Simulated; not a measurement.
# TaO3: tests of the settings, part 2 of 2

Aim, for TaO3: see how the k-point mesh shifted by half a step moves the results.

DFT r2SCAN, scalar-relativistic, plane waves, PAW.

## (4) K-point mesh shifted by half a step: 6×6×6

The input, input.yaml:

```yaml
crystal:
  lattice:
    - [3.96034437, 0.0, 0.0]
    - [0.0, 3.96034437, 0.0]
    - [0.0, 0.0, 3.96034437]
  atoms:
    - { symbol: Ta, position: [0.5, 0.5, 0.5] }
    - { symbol: O, position: [0.0, 0.5, 0.5], spin: 0.39 }
    - { symbol: O, position: [0.5, 0.5, 0.0], spin: 0.39 }
    - { symbol: O, position: [0.5, 0.0, 0.5], spin: 0.39 }
basis:
  ecutwfc: 500
kpoints:
  mp_grid: { grid: [6, 6, 6], shift: [0.5, 0.5, 0.5] }
hamiltonian:
  xc: r2scan
scf:
  occupations: { method: gaussian, width: 0.1 }
output:
  forces: true
  stress: true
  eigenvalues: true
  populations: true
magnetization:
  spin_polarized: true
```

Run with:

```bash
dft run input.yaml --threads 1 --pin off --max-ram 2560MiB --backend cpu --events-out ev --progress --plain --runs-dir out
```

Standard output:

```text
Warning: RAYON_NUM_THREADS=1 ignored (pool sized by the plan → 1); use --threads N
[... 10 set-up lines as earlier in the session ...]
Crystal: 4 atoms, lattice volume = 62.115 Å³
Basis set: ecut = 500 eV, 1575 PW (Γ), exchange–correlation on 120×120×120 points (64 copies of the dense FFT grid, shifted against one another)
Bands: 21, of which v1, the nominal top of the filled ones, is band 16 counted from 1 (15 counted from 0)
[... 2 set-up lines as earlier in the session ...]
Magnetic group: BNS 221.92 (UNI 1594), of the structure as read, at distance tolerance 4.0e-5 Å
k-points: 10 of 216
[... 8 set-up lines as earlier in the session ...]
Starting moments: Σ|m| = 1.17 μB on 3 of 4 sites
[... 2 set-up lines as earlier in the session ...]
SCF iter   1: F=—  HF=-11646.182804 eV  |F-HF|=—  |Δ(HF+E_count)|=         —  Δρ=3.91e-2 (↑2.33e-2 ↓3.91e-2)  dr2=2.06e0  dr2_τ=4.82e-2  dr2_m=7.49e-2  M=0.997 μB ∫|m|=1.265 μB  β_m=1.00  ethr=3.10e-3  ⟨swp⟩=5.5  Hψ=2034  notcnv=0
Mixer restart at iter 1: flushing history
preconditioner: auto → Kerker (q_TF=auto, 2.430 Å⁻¹)  [metal: Δε(μ)=0.093 eV  Ē_g=12.329 eV  σ=0.100 eV  W_gap=0.46  n_scr=18 (ndim 8)  ℏωp=22.6 eV  f_vac=0.134  D(μ)=1.99/eV (n_scr^D=18)]
spin=Collinear: Kerker preconditioning applied to the charge; magnetization (m = ρ↑ − ρ↓) channel mixes plain (no charge-response kernel on spin).
SCF iter   2: F=—  HF=-11647.799282 eV  |F-HF|=—  |Δ(HF+E_count)|=    1.62e0  Δρ=2.18e-2 (↑2.03e-2 ↓2.18e-2)  dr2=8.92e-1  dr2_τ=6.33e-3  dr2_m=5.40e-3  M=1.000 μB ∫|m|=1.365 μB  β_m=1.00  ethr=3.10e-3  ⟨swp⟩=2.0  Hψ=657  notcnv=0  defer=23  κ⁻¹=1.0e0(r=1)
SCF iter   3: F=—  HF=-11650.067920 eV  |F-HF|=—  |Δ(HF+E_count)|=    2.27e0  Δρ=1.46e-2 (↑1.46e-2 ↓1.46e-2)  dr2=4.88e-1  dr2_τ=2.62e-3  dr2_m=1.46e-4  M=1.000 μB ∫|m|=1.392 μB  β_m=1.00  ethr=2.88e-3  ⟨swp⟩=1.5  Hψ=432  notcnv=0  defer=23  κ⁻¹=5.4e-2(r=2)
SCF iter   4: F=—  HF=-11651.661162 eV  |F-HF|=—  |Δ(HF+E_count)|=    1.59e0  Δρ=8.29e-3 (↑8.29e-3 ↓8.24e-3)  dr2=1.80e-1  dr2_τ=8.12e-4  dr2_m=1.73e-4  M=1.000 μB ∫|m|=1.339 μB  β_m=1.00  ethr=1.57e-3  ⟨swp⟩=2.1  Hψ=709  notcnv=0  defer=23  κ⁻¹=2.0e-2(r=3)
SCF iter   5: F=—  HF=-11651.809211 eV  |F-HF|=—  |Δ(HF+E_count)|=         —  Δρ=5.26e-3 (↑5.26e-3 ↓5.19e-3)  dr2=3.87e-2  dr2_τ=8.29e-4  dr2_m=4.71e-4  M=1.000 μB ∫|m|=1.305 μB  β_m=1.00  ethr=5.79e-4  ⟨swp⟩=2.0  Hψ=776  notcnv=0  defer=23
Mixer restart at iter 5: flushing history
SCF iter   6: F=—  HF=-11651.817359 eV  |F-HF|=—  |Δ(HF+E_count)|=   8.15e-3  Δρ=3.90e-3 (↑3.79e-3 ↓3.90e-3)  dr2=2.54e-2  dr2_τ=4.59e-4  dr2_m=5.70e-5  M=1.000 μB ∫|m|=1.318 μB  β_m=1.00  ethr=1.25e-4  ⟨swp⟩=1.1  Hψ=429  notcnv=0  defer=22  κ⁻¹=1.0e0(r=1)
SCF iter   7: F=—  HF=-11651.830853 eV  |F-HF|=—  |Δ(HF+E_count)|=   1.35e-2  Δρ=1.04e-3 (↑1.01e-3 ↓1.04e-3)  dr2=6.12e-3  dr2_τ=2.49e-5  dr2_m=9.43e-5  M=1.000 μB ∫|m|=1.336 μB  β_m=1.00  ethr=8.18e-5  ⟨swp⟩=1.8  Hψ=522  notcnv=0  defer=23  κ⁻¹=6.0e-3(r=2)
SCF iter   8: F=—  HF=-11651.832470 eV  |F-HF|=—  |Δ(HF+E_count)|=   1.62e-3  Δρ=7.93e-4 (↑6.72e-4 ↓7.93e-4)  dr2=2.79e-3  dr2_τ=1.14e-5  dr2_m=2.87e-5  M=1.000 μB ∫|m|=1.324 μB  β_m=1.00  ethr=1.97e-5  ⟨swp⟩=1.3  Hψ=434  notcnv=0  defer=23  κ⁻¹=1.8e-3(r=3)
SCF iter   9: F=—  HF=-11651.833620 eV  |F-HF|=—  |Δ(HF+E_count)|=   1.15e-3  Δρ=4.50e-4 (↑3.09e-4 ↓4.50e-4)  dr2=3.60e-4  dr2_τ=9.11e-6  dr2_m=2.97e-5  M=1.000 μB ∫|m|=1.322 μB  β_m=1.00  ethr=8.99e-6  ⟨swp⟩=2.0  Hψ=631  notcnv=0  defer=23  κ⁻¹=9.1e-4(r=4)
SCF iter  10: F=—  HF=-11651.834043 eV  |F-HF|=—  |Δ(HF+E_count)|=   4.24e-4  Δρ=2.39e-4 (↑2.05e-4 ↓2.39e-4)  dr2=6.34e-5  dr2_τ=3.00e-6  dr2_m=1.53e-6  M=1.000 μB ∫|m|=1.326 μB  β_m=1.00  ethr=1.16e-6  ⟨swp⟩=2.2  Hψ=664  notcnv=0  defer=23  κ⁻¹=8.2e-4(r=5)
SCF iter  11: F=—  HF=-11651.834143 eV  |F-HF|=—  |Δ(HF+E_count)|=   9.97e-5  Δρ=1.36e-4 (↑1.36e-4 ↓1.33e-4)  dr2=1.90e-5  dr2_τ=1.08e-6  dr2_m=5.15e-7  M=1.000 μB ∫|m|=1.326 μB  β_m=1.00  ethr=2.05e-7  ⟨swp⟩=2.4  Hψ=585  notcnv=0  defer=23  κ⁻¹=2.6e-4(r=6)
SCF iter  12: F=—  HF=-11651.834194 eV  |F-HF|=—  |Δ(HF+E_count)|=   5.07e-5  Δρ=6.41e-5 (↑6.41e-5 ↓6.24e-5)  dr2=5.47e-6  dr2_τ=2.60e-7  dr2_m=1.97e-8  M=1.000 μB ∫|m|=1.326 μB  β_m=1.00  ethr=6.14e-8  ⟨swp⟩=2.1  Hψ=610  notcnv=0  defer=23  κ⁻¹=5.3e-5(r=7)
SCF iter  13: F=—  HF=-11651.834212 eV  |F-HF|=—  |Δ(HF+E_count)|=   1.78e-5  Δρ=2.47e-5 (↑2.47e-5 ↓1.69e-5)  dr2=5.45e-7  dr2_τ=1.67e-8  dr2_m=3.19e-8  M=1.000 μB ∫|m|=1.326 μB  β_m=1.00  ethr=1.77e-8  ⟨swp⟩=2.8  Hψ=783  notcnv=0  defer=23  κ⁻¹=1.5e-5(r=8)
SCF iter  14: F=—  HF=-11651.834214 eV  |F-HF|=—  |Δ(HF+E_count)|=   1.84e-6  Δρ=8.88e-6 (↑8.75e-6 ↓8.88e-6)  dr2=9.28e-8  dr2_τ=3.59e-9  dr2_m=3.76e-10  M=1.000 μB ∫|m|=1.326 μB  β_m=1.00  ethr=1.76e-9  ⟨swp⟩=2.1  Hψ=635  notcnv=0  defer=23  κ⁻¹=1.1e-6(r=8)
SCF iter  15: F=-11651.834214 eV  HF=-11651.834214 eV  |F-HF|=1.62e-7  |Δ(HF+E_count)|=   5.33e-7  Δρ=5.99e-6 (↑5.66e-6 ↓5.99e-6)  dr2=6.24e-8  dr2_τ=1.97e-9  dr2_m=4.21e-10  M=1.000 μB ∫|m|=1.326 μB  ethr=2.99e-10  ⟨swp⟩=7.9  Hψ=1786  notcnv=0
SCF 1 converged in 15 iterations: F = -11651.834214 eV  dr2 = 6.24e-8
this state was not tested for a lower state beside it, because the mixer in use, unlike msr1, does not test its closes by its own steps (another_mixer; see scf.mixing.algorithm and scf.lower_state_search)
SCF converged after 15 iterations
Magnetization: 1.0000 μB (16.0000 up, 15.0000 down)
Absolute magnetization: 1.3258 μB (∫|ρ↑−ρ↓|, with the PAW one-centre terms)
Spin contamination: 0.0159 ħ² per cell (⟨S²⟩ above its minimum at these occupations)
Per-site moments (μB) at R_I (Å): [(-0.061230532338808125, 0.8168210263125001), (0.35147606316654384, 0.8168210263125001), (0.35147606316654384, 0.8168210263125001), (0.35147606316654395, 0.8168210263125001)]
Free energy (F): -11651.834214 eV
Harris-Foulkes:  -11651.834214 eV  (|F-HF|=1.62e-7)
Internal energy: -11651.822561 eV  (E = F + TS)
E sigma→0 (E₀):  -11651.828387 eV
Entropy (-TS):   -0.011654 eV (-2.913 meV/atom)
Fermi energy:    3.853596 eV
--- Per-component energies (eV) ---
  E_band       = -379.384672
  E_kinetic    = 883.770684
  E_local      = -2571.968302  (includes V_loc(G=0)·N_el)
  E_nonlocal   = 156.795566
  E_hartree    = 941.589701
  E_xc         = -420.022180
  E_vxc        = -533.066647  (∫ρ·V_xc dr)
  E_paw        = -8901.965134  (= ΣΔE_a)
  E_vpaw       = -229.976263  (= ΣTr[D̂ρ^β])
  E_aug_tail   = 0.003091  (compensation charges beyond the density's cutoff)
  E_vtau       = 31.876224  (kinetic-family band-sum trace: ∫τ·v_τ [+ j·A + Jᵃ·Aᵃ] dr)
  E_ewald      = -1739.173883
  E_core_change = -0.852103  (= ΣΔE_core)
  E_smearing   = -0.011654  (= −TS)
  E_closure    = -0.000000  (closes the sum)
  Σ components = -11651.834214   (vs F -11651.834214, Δ=0.00e0)
--- Forces (eV/Å), atoms counted from 1 ---
  atom   1  Ta     0.00000000    -0.00000000    -0.00000000
  atom   2  O      0.00000000     0.00000000     0.00000000
  atom   3  O     -0.00000000    -0.00000000     0.00000000
  atom   4  O     -0.00000000    -0.00000000     0.00000000
  max |Σ_I F_I| component: 3.44e-29 eV/Å
--- Stress (GPa, compression-positive) ---
       -4.809622       0.000000       0.000000
        0.000000      -4.809622       0.000000
        0.000000       0.000000      -4.809622
  P = ⅓ Tr σ = -4.8096 GPa (-48.096 kbar)
--- Band table (eV; the first three rows and the last of 20) ---
  k-point 0 ↑: bands = ["-65.2796", "-31.0757", "-31.0755", "-31.0755", "-15.0056", "-14.4217", "-14.4217", "0.8837", "0.9555", "0.9555", "2.1684", "2.1684", "2.3856", "2.4976", "2.5608", "2.5608", "7.4295", "7.4690", "7.4690", "11.2023", "11.8061"]
  k-point 1 ↑: bands = ["-65.2793", "-31.1251", "-31.0739", "-31.0738", "-14.8644", "-14.4156", "-14.0720", "-0.2759", "0.8617", "0.9257", "1.4821", "1.6443", "2.1280", "2.3336", "2.4943", "2.5555", "7.4794", "8.4424", "8.4700", "11.8159", "11.9041"]
  k-point 2 ↑: bands = ["-65.2791", "-31.1738", "-31.0722", "-31.0721", "-14.8032", "-14.4093", "-13.5807", "-1.6571", "0.6972", "0.8374", "1.2476", "1.3347", "1.8799", "2.3163", "2.4226", "2.5583", "7.5057", "9.4282", "9.4534", "11.8236", "13.0098"]
  k-point 9 ↓: bands = ["-65.3492", "-31.2632", "-31.2630", "-31.2630", "-12.8110", "-12.7556", "-12.7556", "-1.5109", "-1.5109", "-1.2805", "0.0727", "0.1050", "0.1050", "4.3760", "4.3760", "4.4207", "10.8989", "10.9630", "10.9630", "13.6680", "17.0561"]
--- Löwdin populations: 4 sites ---
  site symbol       q [e]    m [muB]
     0     Ta     11.1200    -0.1976
     1      O      6.5829     0.4032
     2      O      6.5829     0.4032
     3      O      6.5829     0.4032
  spilling = 0.004231 (of n_electrons = 31.000000)
```

Wall time 14 s (1 thread of Intel Xeon at 2.50GHz (Skylake/Cascade Lake), shared host); peak memory 0.47 GiB.

This run gives -2912.9571 eV/atom at zero smearing, pressure -4.81 GPa and no gap on the mesh. Site moments in spheres: Ta -0.06, O +0.35 (×3) μB; cell moment 1.00 μB. The log warns that the state wasn't tested for a lower one.

## (5) K-point mesh shifted by half a step set to 8×8×8

input.yaml, as its differences from that of step 4:

```diff
@@ -13,3 +13,3 @@
 kpoints:
-  mp_grid: { grid: [6, 6, 6], shift: [0.5, 0.5, 0.5] }
+  mp_grid: { grid: [8, 8, 8], shift: [0.5, 0.5, 0.5] }
 hamiltonian:
```

Run with:

```bash
dft run input.yaml --threads 1 --pin off --max-ram 2560MiB --backend cpu --events-out ev --progress --plain --runs-dir out
```

Standard output:

```text
Warning: RAYON_NUM_THREADS=1 ignored (pool sized by the plan → 1); use --threads N
[... 10 set-up lines as earlier in the session ...]
Crystal: 4 atoms, lattice volume = 62.115 Å³
Basis set: ecut = 500 eV, 1575 PW (Γ), exchange–correlation on 120×120×120 points (64 copies of the dense FFT grid, shifted against one another)
Bands: 21, of which v1, the nominal top of the filled ones, is band 16 counted from 1 (15 counted from 0)
[... 2 set-up lines as earlier in the session ...]
Magnetic group: BNS 221.92 (UNI 1594), of the structure as read, at distance tolerance 4.0e-5 Å
k-points: 20 of 512
[... 8 set-up lines as earlier in the session ...]
Starting moments: Σ|m| = 1.17 μB on 3 of 4 sites
[... 2 set-up lines as earlier in the session ...]
SCF iter   1: F=—  HF=-11646.178877 eV  |F-HF|=—  |Δ(HF+E_count)|=         —  Δρ=3.80e-2 (↑2.39e-2 ↓3.80e-2)  dr2=2.05e0  dr2_τ=4.74e-2  dr2_m=5.81e-2  M=0.892 μB ∫|m|=1.170 μB  β_m=1.00  ethr=3.10e-3  ⟨swp⟩=5.5  Hψ=4058  notcnv=0
Mixer restart at iter 1: flushing history
preconditioner: auto → Kerker (q_TF=auto, 2.430 Å⁻¹)  [metal: Δε(μ)=0.034 eV  Ē_g=12.355 eV  σ=0.100 eV  W_gap=0.19  n_scr=18 (ndim 8)  ℏωp=22.6 eV  f_vac=0.134  D(μ)=2.57/eV (n_scr^D=18)]
spin=Collinear: Kerker preconditioning applied to the charge; magnetization (m = ρ↑ − ρ↓) channel mixes plain (no charge-response kernel on spin).
SCF iter   2: F=—  HF=-11647.791500 eV  |F-HF|=—  |Δ(HF+E_count)|=    1.61e0  Δρ=2.21e-2 (↑2.07e-2 ↓2.21e-2)  dr2=8.91e-1  dr2_τ=6.86e-3  dr2_m=1.35e-2  M=0.994 μB ∫|m|=1.337 μB  β_m=0.82  ethr=3.10e-3  ⟨swp⟩=2.0  Hψ=1314  notcnv=0  defer=46  κ⁻¹=1.0e0(r=1)
SCF iter   3: F=—  HF=-11650.050977 eV  |F-HF|=—  |Δ(HF+E_count)|=    2.26e0  Δρ=1.50e-2 (↑1.50e-2 ↓1.43e-2)  dr2=4.89e-1  dr2_τ=2.63e-3  dr2_m=2.51e-4  M=1.000 μB ∫|m|=1.385 μB  β_m=0.95  ethr=2.87e-3  ⟨swp⟩=1.6  Hψ=878  notcnv=0  defer=43  κ⁻¹=6.8e-2(r=2)
SCF iter   4: F=—  HF=-11651.568525 eV  |F-HF|=—  |Δ(HF+E_count)|=    1.52e0  Δρ=8.99e-3 (↑8.99e-3 ↓8.55e-3)  dr2=2.00e-1  dr2_τ=9.33e-4  dr2_m=4.08e-4  M=1.000 μB ∫|m|=1.344 μB  β_m=1.00  ethr=1.58e-3  ⟨swp⟩=2.4  Hψ=1504  notcnv=0  defer=46  κ⁻¹=2.9e-2(r=3)
SCF iter   5: F=—  HF=-11651.806355 eV  |F-HF|=—  |Δ(HF+E_count)|=         —  Δρ=5.50e-3 (↑5.50e-3 ↓5.22e-3)  dr2=4.11e-2  dr2_τ=8.26e-4  dr2_m=9.24e-4  M=1.000 μB ∫|m|=1.304 μB  β_m=1.00  ethr=6.44e-4  ⟨swp⟩=2.0  Hψ=1451  notcnv=0  defer=46
Mixer restart at iter 5: flushing history
SCF iter   6: F=—  HF=-11651.814474 eV  |F-HF|=—  |Δ(HF+E_count)|=   8.12e-3  Δρ=3.97e-3 (↑3.90e-3 ↓3.97e-3)  dr2=2.68e-2  dr2_τ=4.74e-4  dr2_m=7.21e-5  M=1.000 μB ∫|m|=1.319 μB  β_m=1.00  ethr=1.33e-4  ⟨swp⟩=1.1  Hψ=890  notcnv=0  defer=45  κ⁻¹=1.0e0(r=1)
SCF iter   7: F=—  HF=-11651.827540 eV  |F-HF|=—  |Δ(HF+E_count)|=   1.31e-2  Δρ=1.13e-3 (↑1.13e-3 ↓1.11e-3)  dr2=6.71e-3  dr2_τ=3.20e-5  dr2_m=1.01e-4  M=1.000 μB ∫|m|=1.338 μB  β_m=1.00  ethr=8.64e-5  ⟨swp⟩=2.0  Hψ=999  notcnv=0  defer=45  κ⁻¹=1.6e-2(r=2)
SCF iter   8: F=—  HF=-11651.829839 eV  |F-HF|=—  |Δ(HF+E_count)|=   2.30e-3  Δρ=8.28e-4 (↑7.51e-4 ↓8.28e-4)  dr2=3.61e-3  dr2_τ=1.17e-5  dr2_m=5.82e-6  M=1.000 μB ∫|m|=1.330 μB  β_m=1.00  ethr=2.16e-5  ⟨swp⟩=1.1  Hψ=875  notcnv=0  defer=44  κ⁻¹=4.3e-3(r=3)
SCF iter   9: F=—  HF=-11651.831059 eV  |F-HF|=—  |Δ(HF+E_count)|=   1.22e-3  Δρ=4.77e-4 (↑3.90e-4 ↓4.77e-4)  dr2=3.62e-4  dr2_τ=1.05e-5  dr2_m=5.58e-5  M=1.000 μB ∫|m|=1.322 μB  β_m=1.00  ethr=1.16e-5  ⟨swp⟩=2.0  Hψ=1256  notcnv=0  defer=44  κ⁻¹=1.8e-3(r=4)
SCF iter  10: F=—  HF=-11651.831549 eV  |F-HF|=—  |Δ(HF+E_count)|=   4.91e-4  Δρ=2.75e-4 (↑2.32e-4 ↓2.75e-4)  dr2=6.49e-5  dr2_τ=4.06e-6  dr2_m=6.34e-6  M=1.000 μB ∫|m|=1.327 μB  β_m=1.00  ethr=1.17e-6  ⟨swp⟩=2.1  Hψ=1329  notcnv=0  defer=44  κ⁻¹=1.7e-3(r=5)
SCF iter  11: F=—  HF=-11651.831686 eV  |F-HF|=—  |Δ(HF+E_count)|=   1.37e-4  Δρ=1.49e-4 (↑1.45e-4 ↓1.49e-4)  dr2=2.29e-5  dr2_τ=1.32e-6  dr2_m=5.89e-7  M=1.000 μB ∫|m|=1.329 μB  β_m=1.00  ethr=2.09e-7  ⟨swp⟩=2.1  Hψ=1176  notcnv=0  defer=44  κ⁻¹=2.3e-4(r=6)
SCF iter  12: F=—  HF=-11651.831749 eV  |F-HF|=—  |Δ(HF+E_count)|=   6.33e-5  Δρ=6.29e-5 (↑6.29e-5 ↓6.22e-5)  dr2=5.35e-6  dr2_τ=2.11e-7  dr2_m=3.38e-8  M=1.000 μB ∫|m|=1.328 μB  β_m=1.00  ethr=7.38e-8  ⟨swp⟩=3.0  Hψ=1636  notcnv=0  defer=44  κ⁻¹=8.6e-5(r=7)
SCF iter  13: F=—  HF=-11651.831768 eV  |F-HF|=—  |Δ(HF+E_count)|=   1.90e-5  Δρ=2.42e-5 (↑2.42e-5 ↓2.08e-5)  dr2=5.62e-7  dr2_τ=1.47e-8  dr2_m=8.61e-9  M=1.000 μB ∫|m|=1.328 μB  β_m=1.00  ethr=1.73e-8  ⟨swp⟩=2.6  Hψ=1573  notcnv=0  defer=44  κ⁻¹=1.8e-5(r=8)
SCF iter  14: F=—  HF=-11651.831769 eV  |F-HF|=—  |Δ(HF+E_count)|=   1.18e-6  Δρ=1.02e-5 (↑1.00e-5 ↓1.02e-5)  dr2=1.20e-7  dr2_τ=4.72e-9  dr2_m=5.83e-10  M=1.000 μB ∫|m|=1.328 μB  β_m=1.00  ethr=1.81e-9  ⟨swp⟩=2.0  Hψ=1225  notcnv=0  defer=44  κ⁻¹=1.2e-6(r=8)
SCF iter  15: F=—  HF=-11651.831770 eV  |F-HF|=—  |Δ(HF+E_count)|=   5.85e-7  Δρ=5.51e-6 (↑5.51e-6 ↓5.31e-6)  dr2=4.44e-8  dr2_τ=1.14e-9  dr2_m=5.91e-10  M=1.000 μB ∫|m|=1.328 μB  β_m=1.00  ethr=3.88e-10  ⟨swp⟩=2.5  Hψ=1392  notcnv=0  defer=44  κ⁻¹=2.8e-6(r=8)
SCF iter  16: F=-11651.831770 eV  HF=-11651.831770 eV  |F-HF|=1.46e-8  |Δ(HF+E_count)|=   3.26e-7  Δρ=1.25e-6 (↑1.06e-6 ↓1.25e-6)  dr2=1.46e-9  dr2_τ=6.02e-11  dr2_m=1.90e-10  M=1.000 μB ∫|m|=1.328 μB  ethr=1.43e-10  ⟨swp⟩=8.3  Hψ=3682  notcnv=0
SCF 1 converged in 16 iterations: F = -11651.831770 eV  dr2 = 1.46e-9
this state was not tested for a lower state beside it, because the mixer in use, unlike msr1, does not test its closes by its own steps (another_mixer; see scf.mixing.algorithm and scf.lower_state_search)
SCF converged after 16 iterations
Magnetization: 1.0000 μB (16.0000 up, 15.0000 down)
Absolute magnetization: 1.3281 μB (∫|ρ↑−ρ↓|, with the PAW one-centre terms)
Spin contamination: 0.0160 ħ² per cell (⟨S²⟩ above its minimum at these occupations)
Per-site moments (μB) at R_I (Å): [(-0.06157306046527624, 0.8168210263125001), (0.35182974143122075, 0.8168210263125001), (0.35182974143122075, 0.8168210263125001), (0.3518297414312205, 0.8168210263125001)]
Free energy (F): -11651.831770 eV
Harris-Foulkes:  -11651.831770 eV  (|F-HF|=1.46e-8)
Internal energy: -11651.819650 eV  (E = F + TS)
E sigma→0 (E₀):  -11651.825710 eV
Entropy (-TS):   -0.012120 eV (-3.030 meV/atom)
Fermi energy:    3.736527 eV
--- Per-component energies (eV) ---
  E_band       = -379.393471
  E_kinetic    = 883.775510
  E_local      = -2571.959279  (includes V_loc(G=0)·N_el)
  E_nonlocal   = 156.795066
  E_hartree    = 941.579610
  E_xc         = -420.021379
  E_vxc        = -533.064968  (∫ρ·V_xc dr)
  E_paw        = -8901.966282  (= ΣΔE_a)
  E_vpaw       = -229.978520  (= ΣTr[D̂ρ^β])
  E_aug_tail   = 0.003091  (compensation charges beyond the density's cutoff)
  E_vtau       = 31.875838  (kinetic-family band-sum trace: ∫τ·v_τ [+ j·A + Jᵃ·Aᵃ] dr)
  E_ewald      = -1739.173883
  E_core_change = -0.852103  (= ΣΔE_core)
  E_smearing   = -0.012120  (= −TS)
  E_closure    = -0.000000  (closes the sum)
  Σ components = -11651.831770   (vs F -11651.831770, Δ=0.00e0)
--- Forces (eV/Å), atoms counted from 1 ---
  atom   1  Ta     0.00000000    -0.00000000     0.00000000
  atom   2  O      0.00000000     0.00000000    -0.00000000
  atom   3  O      0.00000000    -0.00000000     0.00000000
  atom   4  O      0.00000000    -0.00000000    -0.00000000
  max |Σ_I F_I| component: 6.49e-29 eV/Å
--- Stress (GPa, compression-positive) ---
       -4.790357       0.000000       0.000000
        0.000000      -4.790357       0.000000
        0.000000       0.000000      -4.790357
  P = ⅓ Tr σ = -4.7904 GPa (-47.904 kbar)
--- Band table (eV; the first three rows and the last of 40) ---
  k-point 0 ↑: bands = ["-65.2790", "-31.0719", "-31.0718", "-31.0718", "-15.0481", "-14.4491", "-14.4491", "0.9606", "1.0075", "1.0075", "2.2897", "2.2897", "2.4714", "2.5416", "2.6272", "2.6272", "7.2981", "7.3209", "7.3209", "11.0601", "11.6106"]
  k-point 1 ↑: bands = ["-65.2789", "-31.1030", "-31.0708", "-31.0708", "-14.9459", "-14.4453", "-14.2527", "0.3085", "0.9665", "0.9977", "1.8158", "1.9371", "2.2149", "2.4663", "2.4896", "2.6034", "7.3283", "7.9587", "7.9747", "11.4831", "11.6172"]
  k-point 2 ↑: bands = ["-65.2787", "-31.1464", "-31.0693", "-31.0693", "-14.8684", "-14.4398", "-13.8718", "-0.8881", "0.8982", "0.9641", "1.4375", "1.5784", "1.9221", "2.3993", "2.4678", "2.5970", "7.3518", "8.8411", "8.8570", "11.6257", "12.1970"]
  k-point 19 ↓: bands = ["-65.3491", "-31.2658", "-31.2657", "-31.2657", "-12.7520", "-12.7202", "-12.7202", "-1.6065", "-1.6065", "-1.3864", "0.0216", "0.0403", "0.0403", "4.4278", "4.4278", "4.4536", "11.0316", "11.0695", "11.0695", "13.5853", "17.2527"]
--- Löwdin populations: 4 sites ---
  site symbol       q [e]    m [muB]
     0     Ta     11.1198    -0.1981
     1      O      6.5830     0.4035
     2      O      6.5830     0.4035
     3      O      6.5830     0.4035
  spilling = 0.004235 (of n_electrons = 31.000000)
```

Wall time 25 s (1 thread of Intel Xeon at 2.50GHz (Skylake/Cascade Lake), shared host); peak memory 0.5 GiB.

Read-out: -2912.9564 eV/atom at zero smearing, pressure -4.79 GPa and no gap on the mesh. Site moments in spheres: Ta -0.06, O +0.35 (×3) μB; cell moment 1.00 μB. The log warns that the state wasn't tested for a lower one.

## (6) Summary: the k-point mesh shifted by half a step

Energies are per atom, extrapolated to zero smearing, and count from the base run (10×10×10 mesh through Γ, Gaussian smearing of 0.1 eV). Pressure is positive in compression.

```tsv
shifted mesh	ΔE (meV/atom)	pressure (GPa)	cell moment (μB)	irreducible points	SCF cycles	CPU time
4×4×4	-3.93	-4.79	1.00	4	14	10 s
6×6×6	-0.02	-4.81	1.00	10	15	14 s
8×8×8	0.65	-4.79	1.00	20	16	25 s
```

CPU times come from a shared host, so they are rough.

## (7) Summary of results

This closing draws on all 2 parts.

```
                                                 quantity                    value
largest energy shift, k-point mesh shifted by half a step  -3.93 meV/atom at 4×4×4
```

The densest shifted mesh lands 0.65 meV/atom from the base run. Other magnetic orders or occupations could lie lower; they were not searched in full. The runs treat Ta without spin-orbit coupling. 
